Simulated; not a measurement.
# Bi2Se3: the equilibrium cell, part 2 of 3

The task: find the equilibrium cell of Bi2Se3, and whether it has a gap.

DFT LDA, scalar-relativistic, plane waves, PAW. Earlier steps stand in the parts before.

## (3) The relaxation

input.yaml reads:

```yaml
crystal:
  lattice:
    - [2.09568326, 1.2099433, 9.97622907]
    - [-2.09568326, 1.2099433, 9.97622907]
    - [0.0, -2.41988659, 9.97622907]
  atoms:
    - { symbol: Bi, position: [0.398435, 0.398435, 0.398435] }
    - { symbol: Bi, position: [0.601565, 0.601565, 0.601565] }
    - { symbol: Se, position: [1.0, 0.0, 0.0] }
    - { symbol: Se, position: [0.215715, 0.215715, 0.215715] }
    - { symbol: Se, position: [0.784285, 0.784285, 0.784285] }
basis:
  ecutwfc: 420
kpoints:
  mp_grid: { grid: [12, 12, 12] }
hamiltonian:
  xc: lda
scf:
  occupations: { method: gaussian, width: 0.02 }
output:
  forces: true
  stress: true
  eigenvalues: true
  write_density: true
  write_potential: true
  elf: true
  volumetric_format: npy
relax:
  adjacent_minimum: "off"
  f_tol: 0.005
  max_steps: 80
  cell: { stress_tol: 0.05 }
```

On the command line:

```console
$ dft run input.yaml --threads 4 --pin off --max-ram 10240MiB --backend cpu --events-out ev --progress --plain --runs-dir out
```

Log:

```text
Warning: RAYON_NUM_THREADS=4 ignored (pool sized by the plan → 4); use --threads N
basis.fft_grid_basis auto: the FFT boxes are laid along the combinations [[1, -1, 0], [0, 1, 0], [0, -1, 1]] of the cell's own vectors, 4.191, 10.266 and 4.191 Å long. The dense box has 30×72×30 points. Along the cell's own vectors, as sized, it would have 72×72×72, 5.76 times as many. Of the 12 symmetry operations that the crystal satisfies within crystal.symmetry.tolerance (time reversal apart; of a slab, those that keep its plane) the dense box along the cell's own vectors carries 12, and the one as laid loses 8 of those. basis.fft_grid_basis: typed keeps the cell's own vectors: state it where this run's energies or levels are differenced outside the engine with another run's, or held beside a run that keeps those vectors. Those combinations have planes normal to reciprocal vector 3, as the cell's own vectors have. Each planar average written beside output.write_density, output.write_potential has a row for each plane of the box: 30. The volumetric files lie along those combinations, not along the cell's own vectors: a cube or XSF file states them, and fields.json those of NumPy files.
Engine: dft, x86_64-unknown-linux-gnu
Pseudopotentials: kind: paw
Pseudopotential: Bi, paw, valence charge 15, recommended cutoff 420 eV (normal), Bi.paw
Pseudopotential: Se, paw, valence charge 16, recommended cutoff 420 eV (normal), Se.paw
Functional definition: SPW92
  exchange = slater_x
  correlation = pw_c
Crystal: 5 atoms, lattice volume = 151.778 Å³
Basis set: ecut = 420 eV, 2901 PW (Γ), FFT grids on a1−a2, a2, −a2+a3
Bands: 47, of which v1, the nominal top of the filled ones, is band 39 counted from 1 (38 counted from 0)
Symmetry: 12 space group operations
Space group: R-3m (ITA 166), of the structure as read, at distance tolerance 5.3e-5 Å
k-points: 189 of 1728
Non-local potential: Bi, projectors of the file, l = 0: 2, l = 1: 2, l = 2: 2, l = 3: 2
Non-local potential: Se, projectors of the file, l = 0: 2, l = 1: 2, l = 2: 3, l = 3: 1
PAW form: soft (Blöchl's): semilocal exchange-correlation on the pseudo side does not see the compensation charge
PAW frozen core: Bi, regenerated for the run's functional, and the local potential with it (the file was generated under x = pbe(κ = 0.804, μ = 0.2195149727645171), c = pbe(β = 0.06672455060314922))
PAW frozen core: Se, regenerated for the run's functional, and the local potential with it (the file was generated under x = pbe(κ = 0.804, μ = 0.2195149727645171), c = pbe(β = 0.06672455060314922))
PAW one-centre angular grid: Bi, 590 points (default); XC on 64 Gauss nodes
PAW one-centre angular grid: Se, 590 points (default); XC on 64 Gauss nodes
Initial density: superposition of atomic densities (neutral atoms: chi_scale 0, normalization atom), corrected by the library's trained network
Initial wavefunctions: pseudopotential atomic-orbital guess
Functional: x = slater, c = lda
SCF iter   1: F=—  HF=-40323.161521 eV  |F-HF|=—  |Δ(HF+E_count)|=         —  Δρ=4.22e-3  dr2=4.10e-2  ethr=1.77e-3  ⟨swp⟩=7.6  Hψ=36077  notcnv=0  defer=3
preconditioner: auto → Resta (q_TF=auto, 2.442 Å⁻¹)  ε∞=4.1  [insulator: Δε(μ)=0.260 eV  Ē_g=9.118 eV  σ=0.020 eV  W_gap=1.00  n_scr=42 (ndim 8)  ℏωp=15.9 eV  f_vac=0.066  D(μ)=0.00/eV (n_scr^D=0)  ε∞_Penn≈4.1]
SCF iter   2: F=—  HF=-40323.153089 eV  |F-HF|=—  |Δ(HF+E_count)|=   8.43e-3  Δρ=2.40e-3  dr2=8.14e-3  ethr=5.25e-5  ⟨swp⟩=2.5  Hψ=11899  notcnv=0  defer=273
SCF iter   3: F=—  HF=-40323.151936 eV  |F-HF|=—  |Δ(HF+E_count)|=   1.15e-3  Δρ=1.22e-3  dr2=2.62e-3  ethr=1.04e-5  ⟨swp⟩=2.0  Hψ=10342  notcnv=0  defer=273
SCF iter   4: F=—  HF=-40323.151541 eV  |F-HF|=—  |Δ(HF+E_count)|=   3.95e-4  Δρ=2.51e-4  dr2=2.08e-4  ethr=3.37e-6  ⟨swp⟩=2.4  Hψ=13833  notcnv=0  defer=273
SCF iter   5: F=—  HF=-40323.151506 eV  |F-HF|=—  |Δ(HF+E_count)|=   3.53e-5  Δρ=9.05e-5  dr2=1.48e-5  ethr=2.66e-7  ⟨swp⟩=2.0  Hψ=13119  notcnv=0  defer=273
SCF iter   6: F=—  HF=-40323.151508 eV  |F-HF|=—  |Δ(HF+E_count)|=   2.39e-6  Δρ=1.96e-5  dr2=1.07e-6  ethr=1.90e-8  ⟨swp⟩=2.6  Hψ=13914  notcnv=0  defer=273
SCF iter   7: F=—  HF=-40323.151508 eV  |F-HF|=—  |Δ(HF+E_count)|=   3.20e-7  Δρ=7.20e-6  dr2=1.45e-7  ethr=1.37e-9  ⟨swp⟩=2.0  Hψ=14310  notcnv=0  defer=273
SCF iter   8: F=-40323.151508 eV  HF=-40323.151508 eV  |F-HF|=5.11e-9  |Δ(HF+E_count)|=   3.74e-8  Δρ=2.23e-6  dr2=1.11e-8  ethr=1.28e-10  ⟨swp⟩=14.4  Hψ=71465  notcnv=0
SCF 1 converged in 8 iterations: F = -40323.151508 eV  dr2 = 1.11e-8
relax step   1: F+E_penalty+E_count = -40323.15150837 eV  Δ(F+E_penalty+E_count) = +0.000e0 eV  max|allowed force component| = 3.029e-1 eV/Å  Δτ_max = 0.0000 Å  P = -3.853 GPa  Ω = 151.778 Å³  (8 SCF iters, dr2 threshold 1.00e-7 eV, accepted)
Crystal: 5 atoms, lattice volume = 132.099 Å³
Basis set: ecut = 420 eV, 2599 PW (Γ), FFT grids on a1−a2, a2, −a2+a3
Initial density: handed on by an earlier stage of this run
Initial wavefunctions: those handed on with the density
iter 1 solved again at ethr=2.39e-4 eV; its pass at ethr=3.10e-3 eV (dr2=1.86e-1 eV) is discarded
SCF iter   1: F=—  HF=-40323.287180 eV  |F-HF|=—  |Δ(HF+E_count)|=         —  Δρ=6.51e-3  dr2=1.87e-1  ethr=2.39e-4  ⟨swp⟩=2.0  Hψ=42495  notcnv=0
preconditioner: auto → Kerker (q_TF=auto, 2.499 Å⁻¹)  [metal: Δε(μ)=0.012 eV  Ē_g=9.665 eV  σ=0.020 eV  W_gap=0.34  n_scr=36 (ndim 8)  ℏωp=17.1 eV  f_vac=0.016  D(μ)=0.06/eV (n_scr^D=0)]
SCF iter   2: F=—  HF=-40323.265769 eV  |F-HF|=—  |Δ(HF+E_count)|=   2.14e-2  Δρ=3.79e-3  dr2=6.99e-2  ethr=2.39e-4  ⟨swp⟩=2.0  Hψ=10399  notcnv=0
preconditioner: auto → Resta (q_TF=auto, 2.499 Å⁻¹)  ε∞=4.1  [insulator: Δε(μ)=0.054 eV  Ē_g=9.670 eV  σ=0.020 eV  W_gap=0.94  n_scr=36 (ndim 8)  ℏωp=17.1 eV  f_vac=0.016  D(μ)=0.01/eV (n_scr^D=0)  ε∞_Penn≈4.1]
SCF iter   3: F=—  HF=-40323.253113 eV  |F-HF|=—  |Δ(HF+E_count)|=   1.27e-2  Δρ=8.25e-4  dr2=2.10e-3  ethr=8.96e-5  ⟨swp⟩=3.0  Hψ=12466  notcnv=0
SCF iter   4: F=—  HF=-40323.252661 eV  |F-HF|=—  |Δ(HF+E_count)|=   4.52e-4  Δρ=4.45e-4  dr2=4.87e-4  ethr=2.69e-6  ⟨swp⟩=2.0  Hψ=17767  notcnv=0
SCF iter   5: F=—  HF=-40323.252496 eV  |F-HF|=—  |Δ(HF+E_count)|=   1.65e-4  Δρ=1.35e-4  dr2=7.03e-5  ethr=6.25e-7  ⟨swp⟩=2.0  Hψ=16254  notcnv=0
SCF iter   6: F=—  HF=-40323.252494 eV  |F-HF|=—  |Δ(HF+E_count)|=   2.36e-6  Δρ=5.45e-5  dr2=6.96e-6  ethr=9.02e-8  ⟨swp⟩=2.1  Hψ=10153  notcnv=0
SCF iter   7: F=—  HF=-40323.252495 eV  |F-HF|=—  |Δ(HF+E_count)|=   1.43e-6  Δρ=1.60e-5  dr2=5.04e-7  ethr=8.92e-9  ⟨swp⟩=2.0  Hψ=14315  notcnv=0
SCF iter   8: F=-40323.252495 eV  HF=-40323.252495 eV  |F-HF|=2.98e-9  |Δ(HF+E_count)|=   7.58e-8  Δρ=4.99e-6  dr2=5.28e-8  ethr=6.41e-10  ⟨swp⟩=10.3  Hψ=75951  notcnv=0
SCF 2 converged in 8 iterations: F = -40323.252495 eV  dr2 = 5.28e-8
relax step   2: F+E_penalty+E_count = -40323.25249531 eV  Δ(F+E_penalty+E_count) = -1.010e-1 eV  max|allowed force component| = 3.824e-1 eV/Å  Δτ_max = 0.1054 Å  P = +3.289 GPa  Ω = 132.099 Å³  energy of the carried Pulay correction = +3.429e-3 eV  (8 SCF iters, dr2 threshold 5.00e-7 eV, accepted)
Crystal: 5 atoms, lattice volume = 137.810 Å³
Basis set: ecut = 420 eV, 2689 PW (Γ), FFT grids on a1−a2, a2, −a2+a3
iter 1 solved again at ethr=2.67e-5 eV; its pass at ethr=3.10e-3 eV (dr2=2.08e-2 eV) is discarded
SCF iter   1: F=—  HF=-40323.323649 eV  |F-HF|=—  |Δ(HF+E_count)|=         —  Δρ=2.27e-3  dr2=2.00e-2  ethr=2.67e-5  ⟨swp⟩=3.0  Hψ=46935  notcnv=0
preconditioner: auto → Resta (q_TF=auto, 2.481 Å⁻¹)  ε∞=4.1  [insulator: Δε(μ)=0.101 eV  Ē_g=9.443 eV  σ=0.020 eV  W_gap=1.00  n_scr=36 (ndim 8)  ℏωp=16.7 eV  f_vac=0.027  D(μ)=0.00/eV (n_scr^D=0)  ε∞_Penn≈4.1]
SCF iter   2: F=—  HF=-40323.320863 eV  |F-HF|=—  |Δ(HF+E_count)|=   2.79e-3  Δρ=1.18e-3  dr2=3.68e-3  ethr=2.57e-5  ⟨swp⟩=2.7  Hψ=11281  notcnv=0
SCF iter   3: F=—  HF=-40323.320311 eV  |F-HF|=—  |Δ(HF+E_count)|=   5.52e-4  Δρ=6.86e-4  dr2=9.07e-4  ethr=4.71e-6  ⟨swp⟩=2.1  Hψ=11695  notcnv=0
SCF iter   4: F=—  HF=-40323.320175 eV  |F-HF|=—  |Δ(HF+E_count)|=   1.36e-4  Δρ=3.16e-4  dr2=2.04e-4  ethr=1.16e-6  ⟨swp⟩=2.0  Hψ=11823  notcnv=0
SCF iter   5: F=—  HF=-40323.320114 eV  |F-HF|=—  |Δ(HF+E_count)|=   6.14e-5  Δρ=8.37e-5  dr2=1.52e-5  ethr=2.62e-7  ⟨swp⟩=2.6  Hψ=15423  notcnv=0
SCF iter   6: F=—  HF=-40323.320112 eV  |F-HF|=—  |Δ(HF+E_count)|=   1.76e-6  Δρ=1.93e-5  dr2=6.88e-7  ethr=1.94e-8  ⟨swp⟩=2.4  Hψ=11782  notcnv=0
SCF iter   7: F=-40323.320112 eV  HF=-40323.320112 eV  |F-HF|=9.36e-9  |Δ(HF+E_count)|=   1.43e-7  Δρ=3.61e-6  dr2=1.79e-8  ethr=6.41e-10  ⟨swp⟩=10.6  Hψ=73053  notcnv=0
SCF 3 converged in 7 iterations: F = -40323.320112 eV  dr2 = 1.79e-8
  Residual-converged pass: ⟨swp⟩=1.0  Hψ=9640  notcnv=0  max |occ|·‖R‖ = 7.0e-9 eV (tolerance 1.0e-8 eV)  dr2=1.79e-8  dr2_onsite=4.69e-9  max |Δocc| = 1.0e-11
relax step   3: F+E_penalty+E_count = -40323.32011238 eV  Δ(F+E_penalty+E_count) = -6.762e-2 eV  max|allowed force component| = 3.023e-2 eV/Å  Δτ_max = 0.0296 Å  P = -0.257 GPa  Ω = 137.810 Å³  energy of the carried Pulay correction = +2.385e-3 eV  (7 SCF iters, dr2 threshold 5.00e-7 eV, accepted)
[... 10 lines left out ...]
relax step   4: F+E_penalty+E_count = -40323.32461907 eV  Δ(F+E_penalty+E_count) = -4.507e-3 eV  max|allowed force component| = 6.978e-2 eV/Å  Δτ_max = 0.0079 Å  P = -0.139 GPa  Ω = 137.364 Å³  energy of the carried Pulay correction = +2.465e-3 eV  (5 SCF iters, dr2 threshold 5.00e-7 eV, accepted)
[... 13 lines left out ...]
relax step   5: F+E_penalty+E_count = -40323.32382919 eV  Δ(F+E_penalty+E_count) = +7.899e-4 eV  max|allowed force component| = 6.126e-2 eV/Å  Δτ_max = 0.0940 Å  P = +0.290 GPa  Ω = 134.125 Å³  energy of the carried Pulay correction = +3.054e-3 eV  (7 SCF iters, dr2 threshold 3.04e-7 eV, rejected (line search))
[... 16 lines left out ...]
relax step   6: F+E_penalty+E_count = -40323.32828378 eV  Δ(F+E_penalty+E_count) = -3.665e-3 eV  max|allowed force component| = 6.364e-2 eV/Å  Δτ_max = 0.0430 Å  P = -0.043 GPa  Ω = 135.883 Å³  energy of the carried Pulay correction = +2.733e-3 eV  (11 SCF iters, accepted)
[... 10 lines left out ...]
relax step   7: F+E_penalty+E_count = -40323.32869249 eV  Δ(F+E_penalty+E_count) = -4.087e-4 eV  max|allowed force component| = 2.035e-3 eV/Å  Δτ_max = 0.0075 Å  P = -0.001 GPa  Ω = 135.812 Å³  energy of the carried Pulay correction = +2.746e-3 eV  (5 SCF iters, dr2 threshold 2.53e-7 eV, accepted)
Initial wavefunctions: pseudopotential atomic-orbital guess (no wavefunctions were taken with the density)
iter 1 solved again at ethr=8.00e-8 eV; its pass at ethr=3.10e-3 eV (dr2=6.24e-5 eV) is discarded
SCF iter   1: F=—  HF=-40323.326123 eV  |F-HF|=—  |Δ(HF+E_count)|=         —  Δρ=1.13e-4  dr2=3.01e-6  ethr=8.00e-8  ⟨swp⟩=3.5  Hψ=61401  notcnv=0
preconditioner: auto → Resta (q_TF=auto, 2.487 Å⁻¹)  ε∞=4.2  [insulator: Δε(μ)=0.029 eV  Ē_g=9.465 eV  σ=0.020 eV  W_gap=0.70  n_scr=36 (ndim 8)  ℏωp=16.9 eV  f_vac=0.020  D(μ)=0.04/eV (n_scr^D=0)  ε∞_Penn≈4.2]
SCF iter   2: F=—  HF=-40323.326123 eV  |F-HF|=—  |Δ(HF+E_count)|=   9.03e-7  Δρ=5.96e-5  dr2=9.44e-7  ethr=3.86e-9  ⟨swp⟩=2.0  Hψ=16212  notcnv=0
SCF iter   3: F=—  HF=-40323.326124 eV  |F-HF|=—  |Δ(HF+E_count)|=   2.49e-7  Δρ=1.64e-5  dr2=9.24e-8  ethr=1.21e-9  ⟨swp⟩=2.7  Hψ=13428  notcnv=0
SCF iter   4: F=—  HF=-40323.326124 eV  |F-HF|=—  |Δ(HF+E_count)|=   1.62e-9  Δρ=2.49e-6  dr2=1.49e-8  ethr=1.18e-10  ⟨swp⟩=3.0  Hψ=16192  notcnv=0
SCF iter   5: F=—  HF=-40323.326124 eV  |F-HF|=—  |Δ(HF+E_count)|=   2.22e-9  Δρ=1.01e-6  dr2=3.66e-9  ethr=1.91e-11  ⟨swp⟩=1.9  Hψ=10381  notcnv=0
SCF iter   6: F=—  HF=-40323.326124 eV  |F-HF|=—  |Δ(HF+E_count)|=  4.80e-10  Δρ=3.61e-7  dr2=1.98e-10  ethr=4.69e-12  ⟨swp⟩=1.5  Hψ=10662  notcnv=0
SCF iter   7: F=-40323.326124 eV  HF=-40323.326124 eV  |F-HF|=7.28e-12  |Δ(HF+E_count)|=  1.46e-11  Δρ=1.15e-7  dr2=2.76e-11  ethr=1.00e-12  ⟨swp⟩=6.0  Hψ=46433  notcnv=0
SCF 8 converged in 7 iterations: F = -40323.326124 eV  dr2 = 2.76e-11
relax step   8: F+E_penalty+E_count = -40323.32612367 eV  Δ(F+E_penalty+E_count) = +2.569e-3 eV  max|allowed force component| = 1.930e-3 eV/Å  Δτ_max = 0.0000 Å  P = -0.005 GPa  Ω = 135.812 Å³  stress off target by 1.09e-2 GPa  SCF on the basis re-selected at this cell (its energy is not comparable with the rows above)  (7 SCF iters)
basis re-selected at this cell: Δ(F+E_penalty+E_count) = +2.569e-3 eV, ΔP = -0.004 GPa vs the last step (what re-selecting the basis moved, of the pressure what is left beyond the Pulay correction that the steps carried, after the strain that the cell walked since its last selection, with what the two solves' SCF thresholds leave and, on support functions, any second-order correction that the steps lacked; it is no measure of the basis error at this ecutwfc). This SCF's stress stands 1.09e-2 GPa from its target on what of the cell is left free (relax.cell.stress_tol is 5.00e-2 GPa) and its largest allowed force component is 1.93e-3 eV/Å (relax.f_tol is 5.00e-3 eV/Å): within both
SCF converged after 7 iterations
Free energy (F): -40323.326124 eV
Harris-Foulkes:  -40323.326124 eV  (|F-HF|=7.28e-12)
Internal energy: -40323.326116 eV  (E = F + TS)
E sigma→0 (E₀):  -40323.326120 eV
Entropy (-TS):   -0.000008 eV (-0.002 meV/atom)
Fermi energy:    9.535675 eV
--- Per-component energies (eV) ---
  E_band       = -1320.238164
  E_kinetic    = 963.002655
  E_local      = -10133.113311  (includes V_loc(G=0)·N_el)
  E_nonlocal   = -636.087382
  E_hartree    = 4505.438728
  E_xc         = -614.419237
  E_vxc        = -587.823800  (∫ρ·V_xc dr)
  E_paw        = -26185.503238  (= ΣΔE_a)
  E_vpaw       = 62.909022  (= ΣTr[D̂ρ^β])
  E_aug_tail   = -0.002847  (compensation charges beyond the density's cutoff)
  E_ewald      = -8229.283801
  E_core_change = 6.642317  (= ΣΔE_core)
  E_smearing   = -0.000008  (= −TS)
  E_closure    = -0.000000  (closes the sum)
  Σ components = -40323.326124   (vs F -40323.326124, Δ=0.00e0)
--- Forces (eV/Å), atoms counted from 1 ---
  atom   1  Bi     0.00000000     0.00000000     0.00129181
  atom   2  Bi     0.00000000    -0.00000000    -0.00129181
  atom   3  Se     0.00000000     0.00000000     0.00000000
  atom   4  Se     0.00000000     0.00000000     0.00193016
  atom   5  Se     0.00000000    -0.00000000    -0.00193016
  max |Σ_I F_I| component: 2.17e-19 eV/Å
--- Stress (GPa, compression-positive) ---
       -0.002317       0.000000       0.000000
        0.000000      -0.002317      -0.000000
        0.000000      -0.000000      -0.010859
  P = ⅓ Tr σ = -0.0052 GPa (-0.052 kbar)
--- Band table (eV; the first three rows and the last of 189) ---
  k-point 0: bands = ["-38.1991", "-38.1991", "-38.1976", "-38.1976", "-38.1958", "-38.1958", "-38.1957", "-38.1957", "-38.1954", "-38.1949", "-38.0968", "-38.0898", "-38.0898", "-38.0615", "-38.0615", "-13.5667", "-13.5667", "-13.5640", "-13.5640", "-13.5482", "-13.5451", "-13.5388", "-13.5388", "-13.5350", "-13.5350", "-5.3049", "-4.4143", "-3.6878", "-0.1992", "0.5409", "7.0929", "7.2416", "7.4800", "7.4800", "7.4893", "7.4893", "8.2154", "8.2154", "9.5210", "9.5503", "10.6902", "10.6902", "11.5599", "12.1884", "12.1884", "15.1767", "16.2060"]
  k-point 1: bands = ["-38.1991", "-38.1991", "-38.1976", "-38.1976", "-38.1959", "-38.1958", "-38.1957", "-38.1957", "-38.1954", "-38.1949", "-38.0968", "-38.0898", "-38.0898", "-38.0615", "-38.0615", "-13.5681", "-13.5651", "-13.5650", "-13.5623", "-13.5471", "-13.5440", "-13.5397", "-13.5389", "-13.5360", "-13.5349", "-5.2390", "-4.3599", "-3.6444", "-0.2419", "0.4727", "6.5568", "6.6949", "7.1278", "7.4781", "7.7478", "7.8677", "8.0214", "8.1656", "8.9897", "10.1527", "10.9708", "11.0828", "11.8115", "11.9453", "12.1481", "15.0461", "15.4839"]
  k-point 2: bands = ["-38.1991", "-38.1990", "-38.1977", "-38.1975", "-38.1959", "-38.1959", "-38.1956", "-38.1956", "-38.1953", "-38.1949", "-38.0968", "-38.0898", "-38.0898", "-38.0615", "-38.0614", "-13.5721", "-13.5683", "-13.5605", "-13.5579", "-13.5452", "-13.5421", "-13.5404", "-13.5385", "-13.5373", "-13.5343", "-5.0437", "-4.2029", "-3.5212", "-0.3890", "0.2714", "5.9587", "6.0011", "6.5985", "6.7613", "7.4641", "8.0296", "8.0410", "8.3343", "8.7807", "10.8305", "11.1436", "11.4891", "11.6082", "12.1280", "12.8342", "14.3403", "15.3062"]
  k-point 188: bands = ["-38.1991", "-38.1991", "-38.1976", "-38.1976", "-38.1958", "-38.1958", "-38.1957", "-38.1957", "-38.1954", "-38.1949", "-38.0968", "-38.0898", "-38.0898", "-38.0615", "-38.0615", "-13.5667", "-13.5667", "-13.5640", "-13.5640", "-13.5479", "-13.5454", "-13.5389", "-13.5389", "-13.5350", "-13.5350", "-5.1003", "-4.8814", "-3.2561", "-0.7887", "1.0312", "6.5618", "7.3495", "7.3495", "7.8281", "7.8281", "7.8510", "7.9401", "7.9401", "8.8898", "10.1763", "11.1046", "11.1046", "11.4435", "11.7411", "11.7411", "15.0714", "15.9920"]
--- Relaxed structure (7 steps of the walk, 6 accepted, 1 SCFs on fresh bases) ---
  F+E_penalty+E_count = -40323.32612367 eV   max|allowed force component| = 1.930e-3 eV/Å   (the final SCF, on the basis selected at the relaxed cell)
  cell:  # Å, volume = 135.8121 Å³
    - [2.0517686922005236, 1.184589208312689, 9.313028735254806]
    - [-2.0517686922005236, 1.184589208312689, 9.313028735254806]
    - [-6.225078651546876e-33, -2.3691784119577672, 9.313028735848512]
  atoms:
    - { symbol: Bi, position: [0.40126010689488184, 0.40126010689488184, 0.4012601068948818] }
    - { symbol: Bi, position: [0.5987398931051181, 0.5987398931051181, 0.598739893105118] }
    - { symbol: Se, position: [1.0, 5.551115123125783e-17, -5.551115123125783e-17] }
    - { symbol: Se, position: [0.20942496943012054, 0.20942496943012054, 0.20942496943012046] }
    - { symbol: Se, position: [0.7905750305698795, 0.7905750305698795, 0.7905750305698794] }
```

It took 6.2 min on 4 threads of AMD EPYC, shared host; peak memory 1.2 GiB.

Relaxation path:

```
step  E - E(step 1) (eV/cell)  largest force component (eV/Å)  pressure (GPa)  volume (Å³)
   1                   0.0000                          0.3029           -3.85       151.78
   2                  -0.1010                          0.3824            3.29       132.10
   3                  -0.1686                          0.0302           -0.26       137.81
   4                  -0.1731                          0.0698           -0.14       137.36
   5                  -0.1723                          0.0613            0.29       134.13
   6                  -0.1768                          0.0636           -0.04       135.88
   7                  -0.1772                          0.0020            0.00       135.81
   8                  -0.1746                          0.0019           -0.01       135.81
```

Step 1 is the start. Step 8 repeats the geometry before it on a plane-wave basis chosen anew for that cell, so its energy need not be comparable with the rows above. Step 5 was tried and not accepted.

Lengths and angles in the start's conventional setting:

|  | before | after | change |
| --- | --- | --- | --- |
| a (Å) | 4.191 | 4.104 | -2.1 % |
| b (Å) | 4.191 | 4.104 | -2.1 % |
| c (Å) | 29.929 | 27.939 | -6.6 % |
| volume (Å³/atom) | 30.36 | 27.16 | -10.5 % |
| shortest distance (Å) | 2.886 | 2.839 | -1.6 % |
| space group (0.01 Å) | R-3m | R-3m | same |

The run keeps the 12 symmetry operations of the start, so it could not have lowered the symmetry.

Axes a, b and c in the maps are those of this run's conventional cell (a, b, c = 4.104, 4.104, 27.939 Å).

Density in a lattice plane of the grid's cell (edges 4.10 and 27.94 Å, at 0.000 of the third edge), which holds Bi and Se.

Ten even steps from ' ' (0.01 e/Å³) to '@' (45.28 e/Å³):
```
            
            
            
++          
            
            
            
..          
            
            
            
..          
            
            
            
++          
            
            
            
@@          
```
Columns run along the first of these edges and rows up along the second, over one cell in 6 and 20 even steps from the bottom left corner. Atoms in the plane (fractional): Bi at (1.00, 0.40), Bi at (1.00, 0.60), Se at (0.00, 0.00), Se at (1.00, 0.21), Se at (1.00, 0.79).

ELF in the same plane.

Values, 12 rows by 6 columns:
```
0.03 0.08 0.28 0.34 0.28 0.08
0.76 0.50 0.09 0.17 0.09 0.50
0.64 0.55 0.29 0.32 0.29 0.55
0.06 0.13 0.56 0.71 0.56 0.13
0.13 0.42 0.28 0.27 0.28 0.42
0.01 0.03 0.08 0.11 0.08 0.03
0.13 0.42 0.28 0.27 0.28 0.42
0.06 0.13 0.56 0.71 0.56 0.13
0.64 0.55 0.29 0.32 0.29 0.55
0.76 0.50 0.09 0.17 0.09 0.50
0.03 0.08 0.28 0.34 0.28 0.08
0.10 0.75 0.56 0.06 0.56 0.75
```
Columns run along the first of these edges and rows up along the second, over one cell in 6 and 12 even steps from the bottom left corner. Atoms in the plane (fractional): Bi at (1.00, 0.40), Bi at (1.00, 0.60), Se at (0.00, 0.00), Se at (1.00, 0.21), Se at (1.00, 0.79).

Both are smooth fields of the valence electrons: close to the nuclei they are not physical.

The highest ELF values outside the cores: 0.85 beside Se, off the lines to its neighbours, 0.8 Å from Se; 0.80 in the shell around Se, 0.8 Å from Se.

(Part 2 of 3 ends here.)
